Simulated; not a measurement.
# NaSe+ (triplet): wB97X-V, wB97M-V, B2PLYP, RPA-PBE over a scan of the distance Se1–Na2, cc-pVTZ

Aim: run NaSe+ (triplet) with these functionals over a scan of the distance Se1–Na2, and hold them against the top wave-function level at the same points.

The runs use an electronic-structure code, Gaussian basis; cc-pVTZ, all electrons in the functionals, frozen cores in the correlation of double hybrids and RPA.

To be run: wB97X-V, wB97M-V, B2PLYP, RPA-PBE, at 2.633 Å; 2.957 Å; 3.184 Å; 4.148 Å; 5.545 Å; 7.864 Å.

32 further runs of the same task are left out: 23 for a known fault of the program, 7 that didn't finish, 2 set aside as unsound or not needed.

### 1 What is computed

The geometry derives from a PBE0/def2-TZVP stationary point (not a proven minimum). One bond is set to the value named and the two fragments are kept rigid. No spin-orbit coupling is included. The filled d shell of Se may be among the frozen orbitals whatever the setting's name suggests; the logs give the count.

2 atoms, charge 1, spin multiplicity 3.

Atoms are counted from 1 here; the program's logs count them from 0.

Bond lengths: Se1–Na2 2.957 Å.

No dispersion term is added; wB97X-V, wB97M-V hold VV10 nonlocal correlation.

The geometry shown and the zero of energy belong to the point 2.957 Å. The yardstick, UCCSDT(Q), and other wave-function levels (R restricted, U unrestricted, valence and pair active spaces) come from earlier runs.

### 2 wB97X-V, 2.633 Å

File in.yaml:

```yaml
crystal:
  periodic: [false, false, false]
  atoms:
    - {symbol: Se, position_ang: [0.000000, 0.000000, 0.000000]}
    - {symbol: Na, position_ang: [0.000000, 0.000000, 2.633000]}
basis:
  gaussian: {orbitals: cc-pVTZ}
total_charge: 1
magnetization: {spin_polarized: true, initial_magnetization: 2}
hamiltonian: {xc: {name: wB97X-V}}
```

Launch:

```console
> dft run in.yaml --threads 1 --pin off --events-out ev --progress --plain --max-ram 2393MiB
```

Standard output:

```text
Functional definition: wB97X-V
  name "wB97X-V"
  cite "Mardirossian & Head-Gordon, Phys. Chem. Chem. Phys. 16, 9904 (2014) doi:10.1039/C3CP54374A"
  cite "Becke, J. Chem. Phys. 107, 8554 (1997) doi:10.1063/1.475007"
  cite "Vydrov & Van Voorhis, J. Chem. Phys. 133, 244103 (2010) doi:10.1063/1.3521275"
  parameter omega = 0.3/bohr
  parameter cx = 0.167
  parameter cx1 = 0.603
  parameter cx2 = 1.194
  parameter css0 = 0.556
  parameter css1 = -0.257
  parameter cos0 = 1.219
  parameter cos1 = -1.850
  parameter b = 6.0
  parameter c = 0.01
  exchange = spin_sum(e_x_unif_sr(omega)*poly(b97_u_x, 1 - cx, cx1, cx2)) + cx*exact_x_sr(omega) + exact_x_lr(omega)
  correlation = spin_sum(e_c_pw_same_spin*poly(b97_u_same, css0, css1))
      + integral(e_c_pw_opposite_spin*poly(b97_u_opposite, cos0, cos1)) + vv10(b, c)
471 factors; integrals over basis functions are off by at most 1.0e-3 eV
148 factors; integrals over basis functions are off by at most 1.1e-4 eV
mean field evaluation 1: about -69752.4430 eV, gradient 1.2e1 eV
mean field evaluation 2: about -69753.0396 eV, gradient 7.8e0 eV
mean field evaluation 4: about -69753.1430 eV, gradient 5.5e-1 eV
mean field evaluation 8: about -69753.1484 eV, gradient 2.0e-2 eV
mean field evaluation 16: about -69753.1484 eV, gradient 7.6e-5 eV
mean field -69753.14838550 eV, -2563.3809227850 hartree, gradient 9.7e-6 eV, S^2 2.003160; 1 other end points of the search recorded, 0 dependent functions left out
reference -69753.14838464 eV, -2563.3809227536 hartree; 23, 21 occupied and 54, 56 virtual orbitals, 471 factors
Total energy: -69753.14838464 eV, -2563.3809227536 hartree
```

Run time: 20 s. Hardware: 1 thread of Arm Neoverse V1, shared host; peak memory 0.27 GiB.

From the report: ⟨S²⟩ of the determinant 2.003 (pure triplet: 2.00).

### 3 wB97X-V, 2.957 Å

Edit in.yaml of step 2 so:

```diff
@@ -4,3 +4,3 @@
     - {symbol: Se, position_ang: [0.000000, 0.000000, 0.000000]}
-    - {symbol: Na, position_ang: [0.000000, 0.000000, 2.633000]}
+    - {symbol: Na, position_ang: [0.000000, 0.000000, 2.957400]}
 basis:
```

Same command.

Standard output (excerpt; [...] marks lines left out):

```text
Functional definition: wB97X-V
  name "wB97X-V"
  cite "Mardirossian & Head-Gordon, Phys. Chem. Chem. Phys. 16, 9904 (2014) doi:10.1039/C3CP54374A"
  cite "Becke, J. Chem. Phys. 107, 8554 (1997) doi:10.1063/1.475007"
  cite "Vydrov & Van Voorhis, J. Chem. Phys. 133, 244103 (2010) doi:10.1063/1.3521275"
[...]
      + integral(e_c_pw_opposite_spin*poly(b97_u_opposite, cos0, cos1)) + vv10(b, c)
473 factors; integrals over basis functions are off by at most 9.7e-4 eV
148 factors; integrals over basis functions are off by at most 1.1e-4 eV
[...]
mean field -69753.27883296 eV, -2563.3857166407 hartree, gradient 2.5e-5 eV, S^2 2.003451; 1 other end points of the search recorded, 0 dependent functions left out
reference -69753.27883233 eV, -2563.3857166176 hartree; 23, 21 occupied and 54, 56 virtual orbitals, 473 factors
Total energy: -69753.27883233 eV, -2563.3857166176 hartree
```

Run time: 19 s. Hardware: 1 thread of Arm Neoverse V1, shared host; peak memory 0.27 GiB.

From the report: ⟨S²⟩ of the determinant 2.003 (pure triplet: 2.00).

### 4 wB97X-V, 3.184 Å

Edit in.yaml of step 3 so:

```diff
@@ -4,3 +4,3 @@
     - {symbol: Se, position_ang: [0.000000, 0.000000, 0.000000]}
-    - {symbol: Na, position_ang: [0.000000, 0.000000, 2.957400]}
+    - {symbol: Na, position_ang: [0.000000, 0.000000, 3.184000]}
 basis:
```

Same command.

Standard output (excerpt; [...] marks lines left out):

```text
Functional definition: wB97X-V
  name "wB97X-V"
  cite "Mardirossian & Head-Gordon, Phys. Chem. Chem. Phys. 16, 9904 (2014) doi:10.1039/C3CP54374A"
  cite "Becke, J. Chem. Phys. 107, 8554 (1997) doi:10.1063/1.475007"
  cite "Vydrov & Van Voorhis, J. Chem. Phys. 133, 244103 (2010) doi:10.1063/1.3521275"
[...]
      + integral(e_c_pw_opposite_spin*poly(b97_u_opposite, cos0, cos1)) + vv10(b, c)
473 factors; integrals over basis functions are off by at most 1.2e-3 eV
148 factors; integrals over basis functions are off by at most 1.2e-4 eV
[...]
mean field -69753.24771485 eV, -2563.3845730712 hartree, gradient 1.1e-5 eV, S^2 2.003617; 1 other end points of the search recorded, 0 dependent functions left out
reference -69753.24771423 eV, -2563.3845730484 hartree; 23, 21 occupied and 54, 56 virtual orbitals, 473 factors
Total energy: -69753.24771423 eV, -2563.3845730484 hartree
```

Run time: 22 s. Hardware: 1 thread of Arm Neoverse V1, shared host; peak memory 0.27 GiB.

From the report: ⟨S²⟩ of the determinant 2.004 (pure triplet: 2.00).

From 2.957 Å: +0.031 eV.

### 5 wB97X-V, 4.148 Å

Edit in.yaml of step 4 so:

```diff
@@ -4,3 +4,3 @@
     - {symbol: Se, position_ang: [0.000000, 0.000000, 0.000000]}
-    - {symbol: Na, position_ang: [0.000000, 0.000000, 3.184000]}
+    - {symbol: Na, position_ang: [0.000000, 0.000000, 4.148000]}
 basis:
```

Same command.

Standard output (excerpt; [...] marks lines left out):

```text
Functional definition: wB97X-V
  name "wB97X-V"
  cite "Mardirossian & Head-Gordon, Phys. Chem. Chem. Phys. 16, 9904 (2014) doi:10.1039/C3CP54374A"
  cite "Becke, J. Chem. Phys. 107, 8554 (1997) doi:10.1063/1.475007"
  cite "Vydrov & Van Voorhis, J. Chem. Phys. 133, 244103 (2010) doi:10.1063/1.3521275"
[...]
      + integral(e_c_pw_opposite_spin*poly(b97_u_opposite, cos0, cos1)) + vv10(b, c)
469 factors; integrals over basis functions are off by at most 1.3e-3 eV
148 factors; integrals over basis functions are off by at most 1.9e-4 eV
[...]
mean field -69752.96080755 eV, -2563.3740294226 hartree, gradient 1.4e-5 eV, S^2 2.003671; 1 other end points of the search recorded, 0 dependent functions left out
reference -69752.96080656 eV, -2563.3740293860 hartree; 23, 21 occupied and 54, 56 virtual orbitals, 469 factors
Total energy: -69752.96080656 eV, -2563.3740293860 hartree
```

Wall time 23 s (1 thread of Arm Neoverse V1, shared host); peak memory 0.27 GiB.

From the report: ⟨S²⟩ of the determinant 2.004 (pure triplet: 2.00).

From 2.957 Å: +0.318 eV.

### 6 wB97X-V, 5.545 Å

Edit in.yaml of step 5 so:

```diff
@@ -4,3 +4,3 @@
     - {symbol: Se, position_ang: [0.000000, 0.000000, 0.000000]}
-    - {symbol: Na, position_ang: [0.000000, 0.000000, 4.148000]}
+    - {symbol: Na, position_ang: [0.000000, 0.000000, 5.545000]}
 basis:
```

Launched as before.

Standard output (excerpt; [...] marks lines left out):

```text
Functional definition: wB97X-V
  name "wB97X-V"
  cite "Mardirossian & Head-Gordon, Phys. Chem. Chem. Phys. 16, 9904 (2014) doi:10.1039/C3CP54374A"
  cite "Becke, J. Chem. Phys. 107, 8554 (1997) doi:10.1063/1.475007"
  cite "Vydrov & Van Voorhis, J. Chem. Phys. 133, 244103 (2010) doi:10.1063/1.3521275"
[...]
      + integral(e_c_pw_opposite_spin*poly(b97_u_opposite, cos0, cos1)) + vv10(b, c)
469 factors; integrals over basis functions are off by at most 6.8e-4 eV
148 factors; integrals over basis functions are off by at most 2.4e-4 eV
[...]
mean field -69752.77322204 eV, -2563.3671357821 hartree, gradient 4.5e-6 eV, S^2 2.003195; 1 other end points of the search recorded, 0 dependent functions left out
reference -69752.77322075 eV, -2563.3671357349 hartree; 23, 21 occupied and 54, 56 virtual orbitals, 469 factors
Total energy: -69752.77322075 eV, -2563.3671357349 hartree
```

It took 26 s on 1 thread of Arm Neoverse V1, shared host; peak memory 0.27 GiB.

From the report: ⟨S²⟩ of the determinant 2.003 (pure triplet: 2.00).

From 2.957 Å: +0.506 eV.

### 7 wB97X-V, 7.864 Å

Edit in.yaml of step 6 so:

```diff
@@ -4,3 +4,3 @@
     - {symbol: Se, position_ang: [0.000000, 0.000000, 0.000000]}
-    - {symbol: Na, position_ang: [0.000000, 0.000000, 5.545000]}
+    - {symbol: Na, position_ang: [0.000000, 0.000000, 7.864000]}
 basis:
```

Same command.

Standard output (excerpt; [...] marks lines left out):

```text
Functional definition: wB97X-V
  name "wB97X-V"
  cite "Mardirossian & Head-Gordon, Phys. Chem. Chem. Phys. 16, 9904 (2014) doi:10.1039/C3CP54374A"
  cite "Becke, J. Chem. Phys. 107, 8554 (1997) doi:10.1063/1.475007"
  cite "Vydrov & Van Voorhis, J. Chem. Phys. 133, 244103 (2010) doi:10.1063/1.3521275"
[...]
      + integral(e_c_pw_opposite_spin*poly(b97_u_opposite, cos0, cos1)) + vv10(b, c)
469 factors; integrals over basis functions are off by at most 7.3e-4 eV
148 factors; integrals over basis functions are off by at most 2.9e-4 eV
[...]
mean field -69752.70335206 eV, -2563.3645681076 hartree, gradient 2.9e-6 eV, S^2 2.002947; 1 other end points of the search recorded, 0 dependent functions left out
reference -69752.70335057 eV, -2563.3645680529 hartree; 23, 21 occupied and 54, 56 virtual orbitals, 469 factors
Total energy: -69752.70335057 eV, -2563.3645680529 hartree
```

It took 23 s on 1 thread of Arm Neoverse V1, shared host; peak memory 0.27 GiB.

From the report: ⟨S²⟩ of the determinant 2.003 (pure triplet: 2.00).

From 2.957 Å: +0.575 eV.

### 8 wB97M-V, 2.633 Å

File in.yaml:

```yaml
crystal:
  periodic: [false, false, false]
  atoms:
    - {symbol: Se, position_ang: [0.000000, 0.000000, 0.000000]}
    - {symbol: Na, position_ang: [0.000000, 0.000000, 2.633000]}
basis:
  gaussian: {orbitals: cc-pVTZ}
total_charge: 1
magnetization: {spin_polarized: true, initial_magnetization: 2}
hamiltonian: {xc: {name: wB97M-V}}
output: {forces: true, orbitals: {seedname: orbitals}}
```

The command is unchanged.

Standard output (excerpt; [...] marks lines left out):

```text
Functional definition: wB97M-V
  name "wB97M-V"
  cite "Mardirossian & Head-Gordon, J. Chem. Phys. 144, 214110 (2016) doi:10.1063/1.4952647"
  cite "Becke, J. Chem. Phys. 107, 8554 (1997) doi:10.1063/1.475007"
  cite "Vydrov & Van Voorhis, J. Chem. Phys. 133, 244103 (2010) doi:10.1063/1.3521275"
  # Of w^i u^j: cxij and so on, Table III.
[...]
  gx(w, u) = 1 - cx + cx01*u + cx10*w
  gss(w, u) = css00 + css04*u^4 + css10*w + css20*w^2 + css43*w^4*u^3
  gos(w, u) = cos00 + cos10*w + (cos20 + cos21*u)*w^2 + (cos60 + cos61*u)*w^6
[...]
      + integral(e_c_pw_mod_opposite_spin*gos(b97_w_opposite, b97_u_opposite)) + vv10(b, c)
471 factors; integrals over basis functions are off by at most 1.0e-3 eV
148 factors; integrals over basis functions are off by at most 1.1e-4 eV
[...]
mean field -69756.24625826 eV, -2563.4947675091 hartree, gradient 6.9e-6 eV, S^2 2.003303; 1 other end points of the search recorded, 0 dependent functions left out
[...]
reference -69756.24630189 eV, -2563.4947691125 hartree; 23, 21 occupied and 54, 56 virtual orbitals, 471 factors
Total energy: -69756.24630189 eV, -2563.4947691125 hartree
Atom 0 at     0.000000     0.000000     0.000000 Å, force    -0.000000    -0.000000    -0.953664 eV/Å
Atom 1 at     0.000000     0.000000     2.633000 Å, force    -0.000000    -0.000000     0.953664 eV/Å
Dipole moment:    -0.000000    -0.000000     1.538385 e Å
```

Wall time 27 s (1 thread of Arm Neoverse V1, shared host); peak memory 0.31 GiB.

From the report: ⟨S²⟩ of the determinant 2.003 (pure triplet: 2.00).

### 9 wB97M-V, 2.957 Å

Edit in.yaml of step 8 so:

```diff
@@ -4,3 +4,3 @@
     - {symbol: Se, position_ang: [0.000000, 0.000000, 0.000000]}
-    - {symbol: Na, position_ang: [0.000000, 0.000000, 2.633000]}
+    - {symbol: Na, position_ang: [0.000000, 0.000000, 2.957400]}
 basis:
```

Same command.

Standard output (excerpt; [...] marks lines left out):

```text
Functional definition: wB97M-V
  name "wB97M-V"
  cite "Mardirossian & Head-Gordon, J. Chem. Phys. 144, 214110 (2016) doi:10.1063/1.4952647"
  cite "Becke, J. Chem. Phys. 107, 8554 (1997) doi:10.1063/1.475007"
  cite "Vydrov & Van Voorhis, J. Chem. Phys. 133, 244103 (2010) doi:10.1063/1.3521275"
  # Of w^i u^j: cxij and so on, Table III.
[...]
  gx(w, u) = 1 - cx + cx01*u + cx10*w
  gss(w, u) = css00 + css04*u^4 + css10*w + css20*w^2 + css43*w^4*u^3
  gos(w, u) = cos00 + cos10*w + (cos20 + cos21*u)*w^2 + (cos60 + cos61*u)*w^6
[...]
      + integral(e_c_pw_mod_opposite_spin*gos(b97_w_opposite, b97_u_opposite)) + vv10(b, c)
473 factors; integrals over basis functions are off by at most 9.7e-4 eV
148 factors; integrals over basis functions are off by at most 1.1e-4 eV
[...]
mean field -69756.37347939 eV, -2563.4994427994 hartree, gradient 7.8e-6 eV, S^2 2.003558; 1 other end points of the search recorded, 0 dependent functions left out
[...]
reference -69756.37351827 eV, -2563.4994442281 hartree; 23, 21 occupied and 54, 56 virtual orbitals, 473 factors
Total energy: -69756.37351827 eV, -2563.4994442281 hartree
Atom 0 at     0.000000     0.000000     0.000000 Å, force    -0.000000     0.000000    -0.003401 eV/Å
Atom 1 at     0.000000     0.000000     2.957400 Å, force    -0.000000    -0.000000     0.003401 eV/Å
Dipole moment:     0.000000     0.000000     1.777713 e Å
```

Wall time 27 s (1 thread of Arm Neoverse V1, shared host); peak memory 0.31 GiB.

From the report: ⟨S²⟩ of the determinant 2.004 (pure triplet: 2.00).

### 10 wB97M-V, 3.184 Å

File in.yaml:

```yaml
crystal:
  periodic: [false, false, false]
  atoms:
    - {symbol: Se, position_ang: [0.000000, 0.000000, 0.000000]}
    - {symbol: Na, position_ang: [0.000000, 0.000000, 3.184000]}
basis:
  gaussian: {orbitals: cc-pVTZ}
total_charge: 1
magnetization: {spin_polarized: true, initial_magnetization: 2}
hamiltonian: {xc: {name: wB97M-V}}
output: {orbitals: {seedname: orbitals}}
```

Same command.

Standard output (excerpt; [...] marks lines left out):

```text
Functional definition: wB97M-V
  name "wB97M-V"
  cite "Mardirossian & Head-Gordon, J. Chem. Phys. 144, 214110 (2016) doi:10.1063/1.4952647"
  cite "Becke, J. Chem. Phys. 107, 8554 (1997) doi:10.1063/1.475007"
  cite "Vydrov & Van Voorhis, J. Chem. Phys. 133, 244103 (2010) doi:10.1063/1.3521275"
  # Of w^i u^j: cxij and so on, Table III.
[...]
  gx(w, u) = 1 - cx + cx01*u + cx10*w
  gss(w, u) = css00 + css04*u^4 + css10*w + css20*w^2 + css43*w^4*u^3
  gos(w, u) = cos00 + cos10*w + (cos20 + cos21*u)*w^2 + (cos60 + cos61*u)*w^6
[...]
      + integral(e_c_pw_mod_opposite_spin*gos(b97_w_opposite, b97_u_opposite)) + vv10(b, c)
473 factors; integrals over basis functions are off by at most 1.2e-3 eV
148 factors; integrals over basis functions are off by at most 1.2e-4 eV
[...]
mean field -69756.34348454 eV, -2563.4983405089 hartree, gradient 9.0e-6 eV, S^2 2.003738; 1 other end points of the search recorded, 0 dependent functions left out
reference -69756.34352307 eV, -2563.4983419251 hartree; 23, 21 occupied and 54, 56 virtual orbitals, 473 factors
Total energy: -69756.34352307 eV, -2563.4983419251 hartree
```

It took 24 s on 1 thread of Arm Neoverse V1, shared host; peak memory 0.31 GiB.

From the report: ⟨S²⟩ of the determinant 2.004 (pure triplet: 2.00).

From 2.957 Å: +0.030 eV.

### 11 wB97M-V, 4.148 Å

File in.yaml:

```yaml
crystal:
  periodic: [false, false, false]
  atoms:
    - {symbol: Se, position_ang: [0.000000, 0.000000, 0.000000]}
    - {symbol: Na, position_ang: [0.000000, 0.000000, 4.148000]}
basis:
  gaussian: {orbitals: cc-pVTZ}
total_charge: 1
magnetization: {spin_polarized: true, initial_magnetization: 2}
hamiltonian: {xc: {name: wB97M-V}}
output: {forces: true, orbitals: {seedname: orbitals}}
```

The command is unchanged.

Standard output (excerpt; [...] marks lines left out):

```text
Functional definition: wB97M-V
  name "wB97M-V"
  cite "Mardirossian & Head-Gordon, J. Chem. Phys. 144, 214110 (2016) doi:10.1063/1.4952647"
  cite "Becke, J. Chem. Phys. 107, 8554 (1997) doi:10.1063/1.475007"
  cite "Vydrov & Van Voorhis, J. Chem. Phys. 133, 244103 (2010) doi:10.1063/1.3521275"
  # Of w^i u^j: cxij and so on, Table III.
[...]
  gx(w, u) = 1 - cx + cx01*u + cx10*w
  gss(w, u) = css00 + css04*u^4 + css10*w + css20*w^2 + css43*w^4*u^3
  gos(w, u) = cos00 + cos10*w + (cos20 + cos21*u)*w^2 + (cos60 + cos61*u)*w^6
[...]
      + integral(e_c_pw_mod_opposite_spin*gos(b97_w_opposite, b97_u_opposite)) + vv10(b, c)
469 factors; integrals over basis functions are off by at most 1.3e-3 eV
148 factors; integrals over basis functions are off by at most 1.9e-4 eV
[...]
mean field -69756.05635770 eV, -2563.4877887924 hartree, gradient 3.0e-6 eV, S^2 2.004003; 1 other end points of the search recorded, 0 dependent functions left out
[...]
reference -69756.05640261 eV, -2563.4877904428 hartree; 23, 21 occupied and 54, 56 virtual orbitals, 469 factors
Total energy: -69756.05640261 eV, -2563.4877904428 hartree
Atom 0 at     0.000000     0.000000     0.000000 Å, force    -0.000000    -0.000000     0.249029 eV/Å
Atom 1 at     0.000000     0.000000     4.148000 Å, force    -0.000000     0.000000    -0.249029 eV/Å
Dipole moment:     0.000000     0.000000     2.819713 e Å
```

Wall time 32 s (1 thread of Arm Neoverse V1, shared host); peak memory 0.31 GiB.

From the report: ⟨S²⟩ of the determinant 2.004 (pure triplet: 2.00).

From 2.957 Å: +0.317 eV.

### 12 wB97M-V, 5.545 Å

File in.yaml:

```yaml
crystal:
  periodic: [false, false, false]
  atoms:
    - {symbol: Se, position_ang: [0.000000, 0.000000, 0.000000]}
    - {symbol: Na, position_ang: [0.000000, 0.000000, 5.545000]}
basis:
  gaussian: {orbitals: cc-pVTZ}
total_charge: 1
magnetization: {spin_polarized: true, initial_magnetization: 2}
hamiltonian: {xc: {name: wB97M-V}}
output: {orbitals: {seedname: orbitals}}
```

Same command.

Standard output (excerpt; [...] marks lines left out):

```text
Functional definition: wB97M-V
  name "wB97M-V"
  cite "Mardirossian & Head-Gordon, J. Chem. Phys. 144, 214110 (2016) doi:10.1063/1.4952647"
  cite "Becke, J. Chem. Phys. 107, 8554 (1997) doi:10.1063/1.475007"
  cite "Vydrov & Van Voorhis, J. Chem. Phys. 133, 244103 (2010) doi:10.1063/1.3521275"
  # Of w^i u^j: cxij and so on, Table III.
[...]
  gx(w, u) = 1 - cx + cx01*u + cx10*w
  gss(w, u) = css00 + css04*u^4 + css10*w + css20*w^2 + css43*w^4*u^3
  gos(w, u) = cos00 + cos10*w + (cos20 + cos21*u)*w^2 + (cos60 + cos61*u)*w^6
[...]
      + integral(e_c_pw_mod_opposite_spin*gos(b97_w_opposite, b97_u_opposite)) + vv10(b, c)
469 factors; integrals over basis functions are off by at most 6.8e-4 eV
148 factors; integrals over basis functions are off by at most 2.4e-4 eV
[...]
mean field -69755.85906806 eV, -2563.4805385316 hartree, gradient 2.1e-6 eV, S^2 2.003300; 1 other end points of the search recorded, 0 dependent functions left out
reference -69755.85912209 eV, -2563.4805405171 hartree; 23, 21 occupied and 54, 56 virtual orbitals, 469 factors
Total energy: -69755.85912209 eV, -2563.4805405171 hartree
```

Wall time 50 s (1 thread of Arm Neoverse V1, shared host); peak memory 0.32 GiB.

From the report: ⟨S²⟩ of the determinant 2.003 (pure triplet: 2.00).

From 2.957 Å: +0.514 eV.

### 13 wB97M-V, 7.864 Å

File in.yaml:

```yaml
crystal:
  periodic: [false, false, false]
  atoms:
    - {symbol: Se, position_ang: [0.000000, 0.000000, 0.000000]}
    - {symbol: Na, position_ang: [0.000000, 0.000000, 7.864000]}
basis:
  gaussian: {orbitals: cc-pVTZ}
total_charge: 1
magnetization: {spin_polarized: true, initial_magnetization: 2}
hamiltonian: {xc: {name: wB97M-V}}
output: {forces: true, orbitals: {seedname: orbitals}}
```

The command is unchanged.

Standard output (excerpt; [...] marks lines left out):

```text
Functional definition: wB97M-V
  name "wB97M-V"
  cite "Mardirossian & Head-Gordon, J. Chem. Phys. 144, 214110 (2016) doi:10.1063/1.4952647"
  cite "Becke, J. Chem. Phys. 107, 8554 (1997) doi:10.1063/1.475007"
  cite "Vydrov & Van Voorhis, J. Chem. Phys. 133, 244103 (2010) doi:10.1063/1.3521275"
  # Of w^i u^j: cxij and so on, Table III.
[...]
  gx(w, u) = 1 - cx + cx01*u + cx10*w
  gss(w, u) = css00 + css04*u^4 + css10*w + css20*w^2 + css43*w^4*u^3
  gos(w, u) = cos00 + cos10*w + (cos20 + cos21*u)*w^2 + (cos60 + cos61*u)*w^6
[...]
      + integral(e_c_pw_mod_opposite_spin*gos(b97_w_opposite, b97_u_opposite)) + vv10(b, c)
469 factors; integrals over basis functions are off by at most 7.3e-4 eV
148 factors; integrals over basis functions are off by at most 2.9e-4 eV
[...]
mean field -69755.78509214 eV, -2563.4778199669 hartree, gradient 1.6e-9 eV, S^2 2.002978; 1 other end points of the search recorded, 0 dependent functions left out
[...]
reference -69755.78516122 eV, -2563.4778225055 hartree; 23, 21 occupied and 54, 56 virtual orbitals, 469 factors
Total energy: -69755.78516122 eV, -2563.4778225055 hartree
Atom 0 at     0.000000     0.000000     0.000000 Å, force     0.000000    -0.000000     0.012573 eV/Å
Atom 1 at     0.000000     0.000000     7.864000 Å, force    -0.000000    -0.000000    -0.012573 eV/Å
Dipole moment:     0.000000    -0.000000     5.890154 e Å
```

Run time: 63 s. Hardware: 1 thread of Arm Neoverse V1, shared host; peak memory 0.31 GiB.

From the report: ⟨S²⟩ of the determinant 2.003 (pure triplet: 2.00).

From 2.957 Å: +0.588 eV.

[end of part 1 of 2]
